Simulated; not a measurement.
# TbAuO3: from a guess to a relaxed structure, part 2 of 2

Where does this trial cell of TbAuO3 go when cell and atoms are let free?

DFT PBE, scalar-relativistic, plane waves, PAW; 4f electrons in the core of a trivalent norm-conserving potential. Earlier steps stand in the parts before.

### 5 Variant: lower_state_search off, ecutwfc left out

input.yaml reads:

```yaml
crystal:
  lattice:
    - [4.4201709676, 0.0, 0.0]
    - [0.0, 4.4201709676, 0.0]
    - [0.0, 0.0, 4.4201709676]
  atoms:
    - { symbol: Tb, position: [0.0, 0.0, 0.0] }
    - { symbol: Au, position: [0.5, 0.5, 0.5], spin: 0.18 }
    - { symbol: O, position: [0.5, 0.0, 0.0], spin: 0.66 }
    - { symbol: O, position: [0.0, 0.5, 0.0], spin: 0.66 }
    - { symbol: O, position: [0.0, 0.0, 0.5], spin: 0.66 }
kpoints:
  mp_grid: { grid: [10, 10, 10] }
hamiltonian:
  xc: pbe
  pseudopotentials:
    kind: paw
    paw: { Tb: "pseudopotentials/pbe/nc/lanthanide_3plus/Tb.nc.paw" }
scf:
  occupations: { method: gaussian, width: 0.1 }
  lower_state_search: "off"
output:
  forces: true
  eigenvalues: true
  stress: true
magnetization:
  spin_polarized: true
```

Launch:

```
dft run input.yaml --threads 1 --pin off --max-ram 2560MiB --backend cpu --events-out ev --progress --plain --runs-dir out
```

The log of the run:

```text
Warning: RAYON_NUM_THREADS=1 ignored (pool sized by the plan → 1); use --threads N
Tb: read from a norm-conserving record beside PAW files; such a site has no one-centre terms, and under a hybrid no exact exchange with its core (scaled_semilocal), whatever hamiltonian.pseudopotentials.frozen_core_exchange says
Engine: dft, aarch64-unknown-linux-gnu
Pseudopotentials: kind: paw
Pseudopotential: Tb, nc, valence charge 11, recommended cutoff 680.284656 eV (normal), <dir>
Pseudopotential: Au, paw, valence charge 19, recommended cutoff 420 eV (normal), Au.paw
Pseudopotential: O, paw, valence charge 6, recommended cutoff 420 eV (normal), O.paw
Functional definition: PBE
  parameter kappa = 0.804
  parameter beta = 0.06672455060314922
  exchange = pbe_x(kappa = kappa, mu = beta*pi^2/3)
  correlation = pbe_c(beta = beta)
Crystal: 5 atoms, lattice volume = 86.361 Å³
Basis set: ecut = 680.284656 eV, 3431 PW (Γ), exchange–correlation on 80×80×80 points (8 copies of the dense FFT grid, shifted against one another)
Bands: 31, of which v1, the nominal top of the filled ones, is band 24 counted from 1 (23 counted from 0)
Symmetry: 48 space group operations
Space group: Pm-3m (ITA 221), of the structure as read, at distance tolerance 4.4e-5 Å
Magnetic group: BNS 221.92 (UNI 1594), of the structure as read, at distance tolerance 4.4e-5 Å
k-points: 56 of 1000
Non-local potential: Tb, projectors of the file, l = 0: 2, l = 1: 2, l = 2: 2, l = 3: 1
Non-local potential: Au, projectors of the file, l = 0: 3, l = 1: 2, l = 2: 2, l = 3: 1
Non-local potential: O, projectors of the file, l = 0: 2, l = 1: 2, l = 2: 1
PAW form: soft (Blöchl's): semilocal exchange-correlation on the pseudo side does not see the compensation charge
PAW one-centre angular grid: Au, 590 points (default); XC on 64 Gauss nodes
PAW one-centre angular grid: O, 110 points (default); XC on 64 Gauss nodes
Initial density: superposition of atomic densities (chi_scale 0.1, normalization cell, long waves kept (reshape's long-wave potential 0.08 eV rms))
Starting moments: Σ|m| = 2.16 μB on 4 of 5 sites
Initial wavefunctions: pseudopotential atomic-orbital guess
Functional: x = pbe(κ = 0.804, μ = 0.2195149727645171), c = pbe(β = 0.06672455060314922)
SCF iter   1: F=—  HF=-16010.992854 eV  |F-HF|=—  |Δ(HF+E_count)|=         —  Δρ=8.65e-2 (↑3.96e-2 ↓8.65e-2)  dr2=1.96e1  dr2_m=7.49e-1  M=1.975 μB ∫|m|=2.144 μB  β_m=0.30  ethr=3.10e-3  ⟨swp⟩=5.6  Hψ=13708  notcnv=0
preconditioner: auto → Kerker (q_TF=auto, 2.474 Å⁻¹)  [metal: Δε(μ)=0.001 eV  Ē_g=12.720 eV  σ=0.100 eV  W_gap=0.01  n_scr=26 (ndim 8)  ℏωp=24.6 eV  f_vac=0.000  D(μ)=6.97/eV (n_scr^D=80)]
spin=Collinear: Kerker preconditioning applied to the charge; magnetization (m = ρ↑ − ρ↓) channel mixes plain (no charge-response kernel on spin).
SCF iter   2: F=—  HF=-16009.119947 eV  |F-HF|=—  |Δ(HF+E_count)|=    1.87e0  Δρ=3.39e-2 (↑1.96e-2 ↓3.39e-2)  dr2=1.40e0  dr2_m=1.43e-1  M=2.002 μB ∫|m|=2.132 μB  β_m=0.30  ethr=3.10e-3  ⟨swp⟩=3.0  Hψ=8485  notcnv=0  defer=152
SCF iter   3: F=—  HF=-16008.924207 eV  |F-HF|=—  |Δ(HF+E_count)|=   1.96e-1  Δρ=2.32e-2 (↑1.48e-2 ↓2.32e-2)  dr2=6.96e-1  dr2_m=6.44e-2  M=2.002 μB ∫|m|=2.158 μB  β_m=0.30  ethr=2.91e-3  ⟨swp⟩=1.8  Hψ=4719  notcnv=0  defer=150
SCF iter   4: F=—  HF=-16008.843083 eV  |F-HF|=—  |Δ(HF+E_count)|=   8.11e-2  Δρ=1.08e-2 (↑1.08e-2 ↓9.72e-3)  dr2=4.24e-1  dr2_m=1.56e-2  M=2.008 μB ∫|m|=2.181 μB  β_m=1.00  ethr=1.45e-3  ⟨swp⟩=2.9  Hψ=8058  notcnv=0  defer=147
SCF iter   5: F=—  HF=-16008.800493 eV  |F-HF|=—  |Δ(HF+E_count)|=   4.26e-2  Δρ=7.31e-3 (↑5.11e-3 ↓7.31e-3)  dr2=3.54e-2  dr2_m=1.65e-2  M=2.009 μB ∫|m|=2.233 μB  β_m=0.30  ethr=8.83e-4  ⟨swp⟩=2.4  Hψ=6114  notcnv=0  defer=145
SCF iter   6: F=—  HF=-16008.814236 eV  |F-HF|=—  |Δ(HF+E_count)|=   1.37e-2  Δρ=5.93e-3 (↑3.68e-3 ↓5.93e-3)  dr2=1.73e-2  dr2_m=1.52e-2  M=2.010 μB ∫|m|=2.247 μB  β_m=0.30  ethr=7.38e-5  ⟨swp⟩=2.7  Hψ=7051  notcnv=0  defer=145
SCF iter   7: F=—  HF=-16008.815498 eV  |F-HF|=—  |Δ(HF+E_count)|=   1.26e-3  Δρ=3.21e-3 (↑2.91e-3 ↓3.21e-3)  dr2=2.57e-3  dr2_m=6.67e-3  M=2.010 μB ∫|m|=2.254 μB  β_m=0.30  ethr=3.60e-5  ⟨swp⟩=2.7  Hψ=4595  notcnv=0  defer=145
SCF iter   8: F=—  HF=-16008.819303 eV  |F-HF|=—  |Δ(HF+E_count)|=   3.80e-3  Δρ=2.63e-3 (↑2.63e-3 ↓1.66e-3)  dr2=4.51e-3  dr2_m=2.93e-3  M=2.009 μB ∫|m|=2.258 μB  β_m=0.30  ethr=5.34e-6  ⟨swp⟩=3.0  Hψ=6971  notcnv=0  defer=145
SCF iter   9: F=—  HF=-16008.819891 eV  |F-HF|=—  |Δ(HF+E_count)|=   5.88e-4  Δρ=2.05e-3 (↑1.66e-3 ↓2.05e-3)  dr2=3.55e-4  dr2_m=2.53e-3  M=2.010 μB ∫|m|=2.266 μB  β_m=0.30  ethr=5.34e-6  ⟨swp⟩=2.7  Hψ=5786  notcnv=0  defer=145
Mixer restart at iter 9: flushing history
spin-set hold released at iteration 9 (site moments contracting): the magnetisation degrees of freedom join the quasi-Newton model from the next iteration; the mixer history was flushed
SCF iter  10: F=—  HF=-16008.820625 eV  |F-HF|=—  |Δ(HF+E_count)|=   7.34e-4  Δρ=1.64e-3 (↑1.29e-3 ↓1.64e-3)  dr2=2.75e-4  dr2_m=1.56e-3  M=2.010 μB ∫|m|=2.271 μB  β_m=0.61  ethr=7.40e-7  ⟨swp⟩=2.2  Hψ=4839  notcnv=0  defer=145
SCF iter  11: F=—  HF=-16008.821748 eV  |F-HF|=—  |Δ(HF+E_count)|=   1.12e-3  Δρ=2.55e-4 (↑2.18e-4 ↓2.55e-4)  dr2=4.09e-5  dr2_m=3.33e-5  M=2.010 μB ∫|m|=2.291 μB  β_m=0.82  ethr=5.73e-7  ⟨swp⟩=3.0  Hψ=6224  notcnv=0  defer=145
SCF iter  12: F=—  HF=-16008.821625 eV  |F-HF|=—  |Δ(HF+E_count)|=   1.23e-4  Δρ=1.25e-4 (↑5.17e-5 ↓1.25e-4)  dr2=3.10e-5  dr2_m=1.94e-6  M=2.011 μB ∫|m|=2.294 μB  β_m=0.80  ethr=8.52e-8  ⟨swp⟩=3.0  Hψ=6389  notcnv=0  defer=145
SCF iter  13: F=—  HF=-16008.821623 eV  |F-HF|=—  |Δ(HF+E_count)|=   1.76e-6  Δρ=6.30e-5 (↑2.91e-5 ↓6.30e-5)  dr2=9.02e-6  dr2_m=3.74e-7  M=2.011 μB ∫|m|=2.295 μB  β_m=0.74  ethr=6.46e-8  ⟨swp⟩=2.8  Hψ=5371  notcnv=0  defer=145
SCF iter  14: F=—  HF=-16008.821623 eV  |F-HF|=—  |Δ(HF+E_count)|=   8.73e-7  Δρ=1.78e-5 (↑1.04e-5 ↓1.78e-5)  dr2=1.02e-6  dr2_m=4.11e-8  M=2.011 μB ∫|m|=2.295 μB  β_m=0.87  ethr=1.88e-8  ⟨swp⟩=2.4  Hψ=4329  notcnv=0  defer=145
iter 15 did not close the SCF: its close was put off for a magnetic moment that had not settled (scf_convergence_deferred on its scf_iter line)
SCF iter  15: F=-16008.821623 eV  HF=-16008.821623 eV  |F-HF|=2.41e-8  |Δ(HF+E_count)|=   1.89e-7  Δρ=7.10e-6 (↑4.13e-6 ↓7.10e-6)  dr2=7.81e-8  dr2_m=9.57e-9  M=2.011 μB ∫|m|=2.295 μB  β_m=0.93  ethr=2.08e-10  ⟨swp⟩=10.3  Hψ=18030  notcnv=0
SCF iter  16: F=-16008.821623 eV  HF=-16008.821623 eV  |F-HF|=2.66e-9  |Δ(HF+E_count)|=   5.20e-8  Δρ=2.33e-6 (↑1.81e-6 ↓2.33e-6)  dr2=1.07e-8  dr2_m=4.29e-10  M=2.011 μB ∫|m|=2.295 μB  ethr=1.63e-10  ⟨swp⟩=3.0  Hψ=12043  notcnv=0
SCF 1 converged in 16 iterations: F = -16008.821623 eV  dr2 = 1.07e-8
SCF converged after 16 iterations
Magnetization: 2.0106 μB (25.0053 up, 22.9947 down)
Absolute magnetization: 2.2957 μB (∫|ρ↑−ρ↓|, with the PAW one-centre terms)
Spin contamination: 0.0313 ħ² per cell (⟨S²⟩ above its minimum at these occupations)
Per-site moments (μB) at R_I (Å): [(-0.008000546018498988, 0.9116602620675001), (0.1432845714856165, 1.2892823068924686), (0.6145265685224122, 0.9116602620675001), (0.6145265685224132, 0.9116602620675001), (0.6145265685224119, 0.9116602620675001)]
Free energy (F): -16008.821623 eV
Harris-Foulkes:  -16008.821623 eV  (|F-HF|=2.66e-9)
Internal energy: -16008.793623 eV  (E = F + TS)
E sigma→0 (E₀):  -16008.807623 eV
Entropy (-TS):   -0.028000 eV (-5.600 meV/atom)
Fermi energy:    6.471991 eV
--- Per-component energies (eV) ---
  E_band       = -560.520972
  E_kinetic    = 1401.434443
  E_local      = -4118.972218  (includes V_loc(G=0)·N_el)
  E_nonlocal   = 257.652608
  E_hartree    = 1557.588566
  E_xc         = -736.323963
  E_vxc        = -745.770935  (∫ρ·V_xc dr)
  E_paw        = -10181.614044  (= ΣΔE_a)
  E_vpaw       = -470.049036  (= ΣTr[D̂ρ^β])
  E_aug_tail   = 0.001159  (compensation charges beyond the density's cutoff)
  E_ewald      = -4188.560174
  E_smearing   = -0.028000  (= −TS)
  E_closure    = 0.000000  (closes the sum)
  Σ components = -16008.821623   (vs F -16008.821623, Δ=0.00e0)
--- Forces (eV/Å), atoms counted from 1 ---
  atom   1  Tb     0.00000000     0.00000000     0.00000000
  atom   2  Au     0.00000000    -0.00000000     0.00000000
  atom   3  O     -0.00000000    -0.00000000     0.00000000
  atom   4  O      0.00000000    -0.00000000     0.00000000
  atom   5  O      0.00000000     0.00000000     0.00000000
  max |Σ_I F_I| component: 3.29e-29 eV/Å
--- Stress (GPa, compression-positive) ---
        0.035764       0.000000       0.000000
        0.000000       0.035764       0.000000
        0.000000       0.000000       0.035764
  P = ⅓ Tr σ = 0.0358 GPa (0.358 kbar)
--- Band table (eV; the first three rows and the last of 112) ---
  k-point 0 ↑: bands = ["-96.7502", "-48.2673", "-48.2673", "-48.2673", "-35.5776", "-12.6441", "-12.6441", "-12.6441", "-10.2757", "-10.0791", "-10.0791", "4.5280", "4.5280", "4.5280", "4.6473", "4.6473", "4.7628", "4.7628", "4.7628", "5.0161", "5.0161", "5.0161", "5.9422", "5.9422", "5.9422", "6.1573", "12.9348", "12.9348", "12.9348", "15.9368", "15.9368"]
  k-point 1 ↑: bands = ["-96.7502", "-48.2673", "-48.2673", "-48.2673", "-35.5773", "-12.7738", "-12.6432", "-12.6432", "-10.2341", "-10.0782", "-9.9196", "4.3871", "4.4246", "4.4246", "4.5071", "4.6668", "4.7170", "4.7170", "4.7651", "5.1438", "5.1438", "5.1555", "5.6185", "5.9384", "5.9384", "6.4347", "12.9299", "13.0168", "13.0168", "15.1685", "15.9846"]
  k-point 2 ↑: bands = ["-96.7502", "-48.2674", "-48.2673", "-48.2673", "-35.5764", "-13.0508", "-12.6407", "-12.6407", "-10.2103", "-10.0759", "-9.4719", "4.1060", "4.2468", "4.2468", "4.2910", "4.6177", "4.6177", "4.7148", "4.7712", "4.9563", "5.3666", "5.3666", "5.3693", "5.9301", "5.9301", "6.9505", "12.9170", "13.2119", "13.2119", "14.0255", "16.1506"]
  k-point 55 ↓: bands = ["-96.6411", "-48.1356", "-48.1356", "-48.1356", "-35.5797", "-13.3518", "-13.3518", "-13.3518", "-7.5516", "-7.5516", "-7.5516", "3.8630", "3.8630", "3.9596", "3.9596", "3.9596", "4.0177", "4.8393", "4.8393", "4.8393", "5.0076", "5.0076", "6.8139", "6.8139", "6.8139", "7.2690", "14.5050", "14.5050", "14.5050", "16.4178", "16.4178"]
```

Run time: 65 s. Hardware: 1 thread of Arm Neoverse V1, shared host; peak memory 0.63 GiB.

```tsv
run	ending	energy change	pressure (GPa)	gap (eV)	abs. moment (μB)	force (eV/Å)	cycles	time
step 4	converged	0	0.0	0.00	2.30	0.00	-	3.6 min
variant	converged	0.0 meV/atom	0.0	0.00	2.30	0.00	16	65 s
```

Changing the search for lower states and cutoff hardly moves the energy: 0.0 meV/atom.

### 6 Summary of results

What follows sums up all 2 parts. Changes of volume or cell count from the first structure of part 1.

| quantity | value |
| --- | --- |
| symmetry at the end (tolerance 0.05 Å) | space group Pm-3m (No. 221) |
| conventional cell | a = 4.420 Å, b = 4.420 Å, c = 4.420 Å, α = 90.00°, β = 90.00°, γ = 90.00° |
| volume | 17.27 Å³/atom |
| energy over the elements (uncorrected; H, N, O, F and Cl as molecules) | -0.83 eV/atom |
| gap on the mesh | none (metal) |
| total moment | 2.01 μB/cell |

The space group Pm-3m (No. 221) is kept, and the volume per atom grows by 5.7 % from the first guess. A negative formation energy is needed for stability but isn't enough; other structures and compounds were not set against it here. No finished test with a distortion of lower symmetry is shown, so the end may be a saddle point. Spin-orbit coupling is left out for Au, Tb. The lanthanide's 4f electrons sit in the core of its potential, so it is trivalent by construction and shows no f bands or moments. Other magnetic orders were not searched.

